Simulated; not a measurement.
# TiNF (Pmmn): convergence test of the plane-wave cutoff

How high a cutoff does TiNF (Pmmn) need? A script is to give a convergence test of the plane-wave cutoff; the system is TiNF (Pmmn).

Program: an electronic-structure code through its Python package. Level of theory: DFT r2SCAN, plane waves, PAW. These are calculated values, not measurements.

### Step 1. Starting point

The structure is orthorhombic, space group Pmmn (No. 59). The conventional cell has a = 3.062 Å, b = 3.964 Å, c = 7.871 Å, α = 90.00°, β = 90.00°, γ = 90.00°. Ti (site symmetry mm2) is surrounded by 4 N at 2.01 Å and 2 F at 2.04 Å. Around N (site symmetry mm2) lie 4 Ti at 2.01 Å. Around F (site symmetry mm2) lie 2 Ti at 2.04 Å.

The script reads tinf.cif:

```cif
data_TiNF
_cell_length_a 3.062004
_cell_length_b 3.964387
_cell_length_c 7.870826
_cell_angle_alpha 90.00000
_cell_angle_beta 90.00000
_cell_angle_gamma 90.00000
_symmetry_space_group_name_H-M 'P 1'
_symmetry_Int_Tables_number 1
loop_
_symmetry_equiv_pos_as_xyz
'x, y, z'
loop_
_atom_site_label
_atom_site_type_symbol
_atom_site_fract_x
_atom_site_fract_y
_atom_site_fract_z
Ti1 Ti    0.500000    0.000000    0.895914
Ti2 Ti    0.000000    0.500000    0.104086
N3 N    0.500000    0.500000    0.939316
N4 N    0.000000    0.000000    0.060684
F5 F    0.000000    0.000000    0.724624
F6 F    0.500000    0.500000    0.275376
```

### Step 2. Script

The input, ecut_tinf.py:

```python
import dft
from ase.io import read
import matplotlib.pyplot as plt

params = {
    "mesh": (6, 6, 4),
    "occupations": "cold",
    "smearing_width": 0.01,
}

atoms = read("tinf.cif")
crystal = dft.Crystal.from_ase(atoms)

job = (
    crystal.calculation()
    .kpoints(*params["mesh"], center="gamma")
    .functional(dft.Functional.R2SCAN)
    .occupations(params["occupations"], width=params["smearing_width"])
)

rows = []
for value in [250, 300, 350, 400]:
    r = job.basis(value).run().report
    rows.append((value, r["free_energy_ev"] / len(r["lattice"]["sites"]), r["n_iterations"], r["n_pw"]))

print(" cutoff (eV)   F/atom (eV)    iterations   plane waves")
for row in rows:
    print(f"{str(row[0]):>12s}  {row[1]:12.5f}  {row[2]:12d}  {row[3]:12d}")

for row in rows[:-1]:
    shift = 1000 * (row[1] - rows[-1][1])
    print(f"{row[0]}: {shift:+.2f} meV/atom" + ("  (within 2 meV)" if abs(shift) < 2 else ""))
plt.figure(figsize=(4.5, 3))
plt.plot([str(row[0]) for row in rows], [1000 * (row[1] - rows[-1][1]) for row in rows], "o-")
plt.xlabel("cutoff (eV)")
plt.ylabel("F - F(last) (meV/atom)")
plt.tight_layout()
plt.savefig("ecut.png", dpi=100)
```

### Step 3. The input behind the calls

The package turns the script's settings into the engine's input (first run):

```yaml
crystal:
  lattice:
    - [3.062004, 0.0, 0.0]
    - [0.0, 3.964387, 0.0]
    - [0.0, 0.0, 7.870826]
  atoms:
    - { symbol: Ti, position: [0.5, 0.0, 0.8959140000000001] }
    - { symbol: Ti, position: [0.0, 0.5, 0.104086] }
    - { symbol: "N", position: [0.5, 0.5, 0.9393160000000002] }
    - { symbol: "N", position: [0.0, 0.0, 0.060684] }
    - { symbol: F, position: [0.0, 0.0, 0.724624] }
    - { symbol: F, position: [0.5, 0.5, 0.275376] }
basis:
  ecutwfc: 250.0
kpoints:
  mp_grid:
    grid: [6, 6, 4]
    shift: [0.0, 0.0, 0.0]
hamiltonian:
  xc: r2scan
scf:
  occupations:
    method: cold
    width: 0.01
```

### Step 4. Launch

On the command line:

```bash
$ python ecut_tinf.py
```

The program printed:

```text
DeckWarning: basis.ecutwfc = 250 eV is below the records' recommended 500 eV, and the density's cutoff is lower with it unless basis.ecutrho_ratio is high enough to keep the records' density cutoff: compare with a run at a higher cutoff
DeckWarning: basis.ecutwfc = 300 eV is below the records' recommended 500 eV, and the density's cutoff is lower with it unless basis.ecutrho_ratio is high enough to keep the records' density cutoff: compare with a run at a higher cutoff
DeckWarning: basis.ecutwfc = 350 eV is below the records' recommended 500 eV, and the density's cutoff is lower with it unless basis.ecutrho_ratio is high enough to keep the records' density cutoff: compare with a run at a higher cutoff
DeckWarning: basis.ecutwfc = 400 eV is below the records' recommended 500 eV, and the density's cutoff is lower with it unless basis.ecutrho_ratio is high enough to keep the records' density cutoff: compare with a run at a higher cutoff
 cutoff (eV)   F/atom (eV)    iterations   plane waves
         250   -1232.92256             9           837
         300   -1234.13264             9          1133
         350   -1234.41679             9          1433
         400   -1234.46464             9          1725
250: +1542.08 meV/atom
300: +332.00 meV/atom
350: +47.85 meV/atom
```

(Warnings from the package without file and line.)

Wall time 21 s (1 thread of Intel Xeon 6975P-C (Granite Rapids), shared host); peak memory 0.65 GiB.

### Step 5. Inputs of later runs

The engine's inputs for the other runs:

Run 2, against run 1:

```diff
@@ -14 +14 @@
-  ecutwfc: 250.0
+  ecutwfc: 300.0
```

Run 3, against run 1:

```diff
@@ -14 +14 @@
-  ecutwfc: 250.0
+  ecutwfc: 350.0
```

Run 4, against run 1:

```diff
@@ -14 +14 @@
-  ecutwfc: 250.0
+  ecutwfc: 400.0
```

### Step 6. What each run gave

The 4 runs, in the order started:

| run | cutoff (eV) | energy from run 4 (meV/atom) | SCF cycles | CPU time (s) |
| --- | --- | --- | --- | --- |
| 1 | 250 | 1542.08 | 9 | 3.4 |
| 2 | 300 | 332.00 | 9 | 3.8 |
| 3 | 350 | 47.85 | 9 | 6.7 |
| 4 | 400 | 0.00 | 9 | 6 |

### Step 7. Summary of results

| quantity | value |
| --- | --- |
| runs compared | 4 |
| last run but one, from the last | +47.85 meV/atom |
| within 5 meV/atom of the last run from | no earlier run |

In words: Runs 1, 2, 3, 4: each has a cutoff under the recommended one, so what rests on them isn't a property of the system. The last two runs still differ by 47.8 meV/atom, so the sweep hasn't reached convergence. The energy falls with every larger basis, as the variational principle has it. The run is spin-unpolarised. This cell is a computed structure, which may not be the phase found in nature. Shifts are counted from the last row, which is itself no proven limit.
